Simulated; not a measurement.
**C₂H₆F₂O₂Si: single points with varied inputs**

How do the results and run time of C₂H₆F₂O₂Si respond when the settings are drawn wide?

Program: an electronic-structure code, Gaussian basis. Level of theory: the settings change from run to run. These are calculated values, not measurements.

## Step 1: The molecule

The geometry comes from an earlier relaxation with PBE0-D4 in a triple-zeta def2 set; it is a stationary point, not always the lowest conformer.

SMILES `CO[Si](F)(F)OC`, 13 atoms, charge 0, spin multiplicity 1.

Atoms are counted from 1 here; the program's logs count them from 0.

Bond lengths: C1–O2 1.414 Å, C1–H8 1.094 Å, C1–H9 1.090 Å, C1–H10 1.093 Å, O2–Si3 1.609 Å, Si3–F4 1.576 Å, Si3–F5 1.585 Å, Si3–O6 1.602 Å, O6–C7 1.414 Å, C7–H11 1.094 Å, C7–H12 1.090 Å, C7–H13 1.093 Å. Angles: O2–C1–H8 111.3°, O2–C1–H9 107.9°, O2–C1–H10 110.8°, H8–C1–H9 108.9°, H8–C1–H10 109.1°, H9–C1–H10 108.8°, C1–O2–Si3 126.4°, O2–Si3–F4 112.0°, O2–Si3–F5 109.1°, O2–Si3–O6 110.4°, F4–Si3–F5 105.8°, F4–Si3–O6 107.5°, F5–Si3–O6 112.0°, Si3–O6–C7 126.1°, O6–C7–H11 110.8°, O6–C7–H12 107.8°, O6–C7–H13 111.1°, H11–C7–H12 108.8° and more.

## Step 2: revPBE/x2c-TZVPPall

Options: multiplicity 3, atoms shaken by 0.03 Å, D3(BJ) with three-body dispersion.

Input file in.yaml:

```yaml
crystal:
  periodic: [false, false, false]
  atoms:
    - {symbol: C, position_ang: [-1.897242, -0.217406, 1.261118]}
    - {symbol: O, position_ang: [-0.965284, -0.028702, 0.242404]}
    - {symbol: Si, position_ang: [0.297481, 0.908320, 0.122075]}
    - {symbol: F, position_ang: [-0.144751, 2.362095, 0.096746]}
    - {symbol: F, position_ang: [1.137836, 0.721871, 1.491440]}
    - {symbol: O, position_ang: [1.163798, 0.576346, -1.106774]}
    - {symbol: C, position_ang: [1.622985, -0.647309, -1.647107]}
    - {symbol: H, position_ang: [-1.339252, -0.344187, 2.252784]}
    - {symbol: H, position_ang: [-2.533647, -1.108041, 1.047334]}
    - {symbol: H, position_ang: [-2.507062, 0.639191, 1.350282]}
    - {symbol: H, position_ang: [2.419987, -1.019281, -0.889148]}
    - {symbol: H, position_ang: [2.022241, -0.547313, -2.617885]}
    - {symbol: H, position_ang: [0.784371, -1.344640, -1.604044]}
basis:
  gaussian: {orbitals: x2c-TZVPPall}
magnetization: {spin_polarized: true, initial_magnetization: 2}
hamiltonian: {xc: {name: revPBE}, dispersion: d3bjatm}
output: {forces: true}
```

Command:

```
$ dft run in.yaml --threads 4 --pin off --events-out ev --progress --plain --max-ram 11315MiB
```

Standard output, shortened:

```text
Functional definition: revPBE
  name "revPBE"
  cite "Zhang & Yang, Phys. Rev. Lett. 80, 890 (1998) doi:10.1103/PhysRevLett.80.890"
  cite "Perdew, Burke & Ernzerhof, Phys. Rev. Lett. 77, 3865 (1996) doi:10.1103/PhysRevLett.77.3865"
[...]
1630 factors; their error is unknown
[...]
mean field -19599.87271894 eV, -720.2820371502 hartree, gradient 7.9e-6 eV, S^2 2.001825; 10 other end points of the search recorded, 0 dependent functions left out
[...]
reference -19599.87278199 eV, -720.2820394671 hartree; 34, 32 occupied and 278, 280 virtual orbitals, 1630 factors
Total energy: -19600.49702636 eV, -720.3049800245 hartree
Relativity: scalar
Atom 0 at    -1.897242    -0.217406     1.261118 Å, force    -0.574934    -2.127662     1.482653 eV/Å
Atom 1 at    -0.965284    -0.028702     0.242404 Å, force    -2.185830    -2.706844    -0.597900 eV/Å
Atom 2 at     0.297481     0.908320     0.122075 Å, force     1.068109     0.147662     4.080597 eV/Å
Atom 3 at    -0.144751     2.362095     0.096746 Å, force    -1.065469     3.668294    -0.143389 eV/Å
Atom 4 at     1.137836     0.721871     1.491440 Å, force     0.295596     0.022088     0.424684 eV/Å
Atom 5 at     1.163798     0.576346    -1.106774 Å, force     3.303925    -0.292745    -4.566761 eV/Å
Atom 6 at     1.622985    -0.647309    -1.647107 Å, force     0.213187    -1.099013     1.204720 eV/Å
Atom 7 at    -1.339252    -0.344187     2.252784 Å, force    -0.327793     0.176741    -0.758676 eV/Å
Atom 8 at    -2.533647    -1.108041     1.047334 Å, force     0.492534     0.383097    -0.015079 eV/Å
Atom 9 at    -2.507062     0.639191     1.350282 Å, force    -0.967552     1.574168     0.342480 eV/Å
Atom 10 at     2.419987    -1.019281    -0.889148 Å, force    -0.533698     0.264395    -0.403058 eV/Å
Atom 11 at     2.022241    -0.547313    -2.617885 Å, force     0.700389     0.607091    -1.236304 eV/Å
Atom 12 at     0.784371    -1.344640    -1.604044 Å, force    -0.418465    -0.617274     0.186034 eV/Å
Dipole moment:    -0.296805    -0.400813    -0.059542 e Å
```

It took 34 s on 4 threads of Arm Neoverse V1, shared host; peak memory 1.2 GiB.

Largest force 5.644 eV/Å, dipole 2.41 D, ⟨S²⟩ 2.002.

## Step 3: B97M-V/aug-cc-pVDZ

Set apart from the defaults: charge +1, multiplicity 2, coordinates scaled by 0.92, a grid of angular degree 11, relativity set to scalar.

Input file in.yaml:

```yaml
crystal:
  periodic: [false, false, false]
  atoms:
    - {symbol: C, position_ang: [-1.745175, -0.210284, 1.172538]}
    - {symbol: O, position_ang: [-0.907073, -0.079102, 0.185758]}
    - {symbol: Si, position_ang: [0.259730, 0.830914, 0.140526]}
    - {symbol: F, position_ang: [-0.138525, 2.224753, 0.100873]}
    - {symbol: F, position_ang: [1.035448, 0.674196, 1.365428]}
    - {symbol: O, position_ang: [1.069157, 0.567772, -1.062720]}
    - {symbol: C, position_ang: [1.501662, -0.594399, -1.456482]}
    - {symbol: H, position_ang: [-1.263432, -0.356314, 2.043715]}
    - {symbol: H, position_ang: [-2.322664, -1.008217, 0.983317]}
    - {symbol: H, position_ang: [-2.332130, 0.602658, 1.252909]}
    - {symbol: H, position_ang: [2.228616, -0.930729, -0.847676]}
    - {symbol: H, position_ang: [1.877727, -0.485012, -2.379727]}
    - {symbol: H, position_ang: [0.755518, -1.268343, -1.484752]}
basis:
  gaussian: {orbitals: aug-cc-pVDZ, final_grid: {core_spheres: 5, valence_spheres: 4, degree: 11}}
total_charge: 1
magnetization: {spin_polarized: true, initial_magnetization: 1}
hamiltonian: {xc: {name: B97M-V}, pseudopotentials: {relativity: scalar}}
output: {forces: true}
```

The command is unchanged.

Standard output, shortened:

```text
Functional definition: B97M-V
  name "B97M-V"
  cite "Mardirossian & Head-Gordon, J. Chem. Phys. 142, 074111 (2015) doi:10.1063/1.4907719"
  cite "Becke, J. Chem. Phys. 107, 8554 (1997) doi:10.1063/1.475007"
  cite "Vydrov & Van Voorhis, J. Chem. Phys. 133, 244103 (2010) doi:10.1063/1.3521275"
  # Of w^i u^j: cxij and so on, Table III.
[...]
  gx(w, u) = cx00 + cx01*u + cx02*u^2 + (cx10 + cx11*u)*w
  gss(w, u) = css00 + css02*u^2 + css10*w + (css32*w^3 + css42*w^4)*u^2
  gos(w, u) = cos00 + cos01*u + cos03*u^3 + cos10*w + cos32*w^3*u^2
[...]
      + integral(e_c_pw_mod_opposite_spin*gos(b97_w_opposite, b97_u_opposite)) + vv10(b, c)
1889 factors; their error is unknown
[...]
mean field -19586.47040001 eV, -719.7895110139 hartree, gradient 1.9e-5 eV, S^2 0.752743; 5 other end points of the search recorded, 0 dependent functions left out
[...]
Atom 3 at    -0.138525     2.224753     0.100873 Å, force    -2.458764     7.483537    -0.370750 eV/Å
Atom 4 at     1.035448     0.674196     1.365428 Å, force     4.246039    -1.270095     6.219411 eV/Å
Atom 5 at     1.069157     0.567772    -1.062720 Å, force     3.791138     1.667919    -5.871595 eV/Å
Atom 6 at     1.501662    -0.594399    -1.456482 Å, force    -0.277911     0.261622    -1.720368 eV/Å
Atom 7 at    -1.263432    -0.356314     2.043715 Å, force     1.924030    -0.070828     3.718471 eV/Å
Atom 8 at    -2.322664    -1.008217     0.983317 Å, force    -2.668101    -2.985232    -0.496366 eV/Å
Atom 9 at    -2.332130     0.602658     1.252909 Å, force    -2.431440     3.552507     0.729592 eV/Å
Atom 10 at     2.228616    -0.930729    -0.847676 Å, force     3.153966    -1.609841     2.683550 eV/Å
Atom 11 at     1.877727    -0.485012    -2.379727 Å, force     1.858567     0.172134    -3.682648 eV/Å
Atom 12 at     0.755518    -1.268343    -1.484752 Å, force    -2.893486    -3.245226     0.249184 eV/Å
Dipole moment:    -0.226656    -0.850210    -0.191657 e Å
```

Wall time 46 s (4 threads of Arm Neoverse V1, shared host); peak memory 0.94 GiB.

Largest force 7.886 eV/Å, ⟨S²⟩ 0.753.

## Step 4: B3LYP5/pcseg-2

Input file in.yaml:

```yaml
crystal:
  periodic: [false, false, false]
  atoms:
    - {symbol: C, position_ang: [-1.896929, -0.228570, 1.274498]}
    - {symbol: O, position_ang: [-0.985949, -0.085980, 0.201910]}
    - {symbol: Si, position_ang: [0.282316, 0.903168, 0.152745]}
    - {symbol: F, position_ang: [-0.150570, 2.418210, 0.109645]}
    - {symbol: F, position_ang: [1.125487, 0.732822, 1.484161]}
    - {symbol: O, position_ang: [1.162127, 0.617143, -1.155130]}
    - {symbol: C, position_ang: [1.632242, -0.646086, -1.583132]}
    - {symbol: H, position_ang: [-1.373295, -0.387298, 2.221429]}
    - {symbol: H, position_ang: [-2.524635, -1.095888, 1.068823]}
    - {symbol: H, position_ang: [-2.534924, 0.655063, 1.361858]}
    - {symbol: H, position_ang: [2.422408, -1.011662, -0.921387]}
    - {symbol: H, position_ang: [2.041008, -0.527186, -2.586659]}
    - {symbol: H, position_ang: [0.821215, -1.378634, -1.613861]}
basis:
  gaussian: {orbitals: pcseg-2}
hamiltonian: {xc: {name: B3LYP5}}
output: {forces: true}
```

Launched as before.

Standard output, shortened:

```text
Functional definition: B3LYP5
  name "B3LYP5"
  cite "Stephens, Devlin, Chabalowski & Frisch, J. Phys. Chem. 98, 11623 (1994) doi:10.1021/j100096a001"
  cite "Becke, Phys. Rev. A 38, 3098 (1988) doi:10.1103/PhysRevA.38.3098"
  cite "Lee, Yang & Parr, Phys. Rev. B 37, 785 (1988) doi:10.1103/PhysRevB.37.785"
  cite "Vosko, Wilk & Nusair, Can. J. Phys. 58, 1200 (1980) doi:10.1139/p80-159"
[...]
1533 factors; their error is unknown
[...]
mean field -19582.85028221 eV, -719.6564741384 hartree, gradient 6.3e-5 eV, S^2 0.000000; 0 other end points of the search recorded, 0 dependent functions left out
[...]
reference -19582.85059865 eV, -719.6564857675 hartree; 33, 33 occupied and 265, 265 virtual orbitals, 1533 factors
Total energy: -19582.85059865 eV, -719.6564857675 hartree
Atom 0 at    -1.896929    -0.228570     1.274498 Å, force    -0.313990    -0.094181     0.283617 eV/Å
[...]
Atom 3 at    -0.150570     2.418210     0.109645 Å, force    -0.064105     0.191291     0.010264 eV/Å
Atom 4 at     1.125487     0.732822     1.484161 Å, force     0.108850    -0.020093     0.168775 eV/Å
Atom 5 at     1.162127     0.617143    -1.155130 Å, force    -0.048171     0.221444     0.051329 eV/Å
Atom 6 at     1.632242    -0.646086    -1.583132 Å, force     0.167447    -0.338268    -0.190727 eV/Å
Atom 7 at    -1.373295    -0.387298     2.221429 Å, force    -0.041715     0.002080    -0.042712 eV/Å
Atom 8 at    -2.524635    -1.095888     1.068823 Å, force     0.024423     0.049894     0.027082 eV/Å
Atom 9 at    -2.534924     0.655063     1.361858 Å, force     0.022083    -0.049976     0.004158 eV/Å
Atom 10 at     2.422408    -1.011662    -0.921387 Å, force    -0.031466     0.007770    -0.043043 eV/Å
Atom 11 at     2.041008    -0.527186    -2.586659 Å, force    -0.015771    -0.024785     0.055159 eV/Å
Atom 12 at     0.821215    -1.378634    -1.613861 Å, force     0.054025     0.030511    -0.010449 eV/Å
Dipole moment:    -0.159178    -0.491722     0.010854 e Å
```

Run time: 7.5 s. Hardware: 4 threads of Arm Neoverse V1, shared host; peak memory 0.95 GiB.

Largest force 0.433 eV/Å, dipole 2.48 D.

## Step 5: BHLYP/aug-cc-pVDZ

Set apart from the defaults: charge +1, multiplicity 2, D3(BJ) with three-body dispersion.

Edit in.yaml of step 4 so:

```diff
@@ -17,4 +17,6 @@
 basis:
-  gaussian: {orbitals: pcseg-2}
-hamiltonian: {xc: {name: B3LYP5}}
+  gaussian: {orbitals: aug-cc-pVDZ}
+total_charge: 1
+magnetization: {spin_polarized: true, initial_magnetization: 1}
+hamiltonian: {xc: {name: BHLYP}, dispersion: d3bjatm}
 output: {forces: true}
```

Launched as before.

Standard output, shortened:

```text
Functional definition: BHLYP
  name "BHLYP"
  cite "Becke, J. Chem. Phys. 98, 1372 (1993) doi:10.1063/1.464304"
  cite "Becke, Phys. Rev. A 38, 3098 (1988) doi:10.1103/PhysRevA.38.3098"
  cite "Lee, Yang & Parr, Phys. Rev. B 37, 785 (1988) doi:10.1103/PhysRevB.37.785"
[...]
2114 factors; integrals over basis functions are off by at most 6.8e-4 eV
[...]
mean field -19567.20099474 eV, -719.0813734315 hartree, gradient 4.7e-6 eV, S^2 0.764844; 6 other end points of the search recorded, 0 dependent functions left out
[...]
reference -19567.20122193 eV, -719.0813817805 hartree; 33, 32 occupied and 186, 187 virtual orbitals, 2114 factors
Total energy: -19567.53827895 eV, -719.0937683977 hartree
Atom 0 at    -1.896929    -0.228570     1.274498 Å, force    -0.758151    -0.512667    -0.071774 eV/Å
[...]
Atom 3 at    -0.150570     2.418210     0.109645 Å, force    -0.036851     0.085061    -0.306527 eV/Å
Atom 4 at     1.125487     0.732822     1.484161 Å, force     0.326554    -0.307117    -0.262340 eV/Å
Atom 5 at     1.162127     0.617143    -1.155130 Å, force     1.943350    -1.645643    -2.366126 eV/Å
Atom 6 at     1.632242    -0.646086    -1.583132 Å, force    -0.445605     0.599923    -1.486588 eV/Å
Atom 7 at    -1.373295    -0.387298     2.221429 Å, force     0.266405     0.238225    -0.030580 eV/Å
Atom 8 at    -2.524635    -1.095888     1.068823 Å, force     0.114713     0.161779    -0.133511 eV/Å
Atom 9 at    -2.534924     0.655063     1.361858 Å, force     0.087425     0.208796     0.017165 eV/Å
Atom 10 at     2.422408    -1.011662    -0.921387 Å, force     0.154061     0.042054     0.570646 eV/Å
Atom 11 at     2.041008    -0.527186    -2.586659 Å, force     0.122302     0.175059     0.201280 eV/Å
Atom 12 at     0.821215    -1.378634    -1.613861 Å, force    -0.206245    -0.100268     0.495677 eV/Å
Dipole moment:     0.026534    -0.991055    -0.468505 e Å
```

It took 45 s on 4 threads of Arm Neoverse V1, shared host; peak memory 1.2 GiB.

Largest force 4.384 eV/Å, ⟨S²⟩ 0.765.

(Part 1 of 2 ends here.)
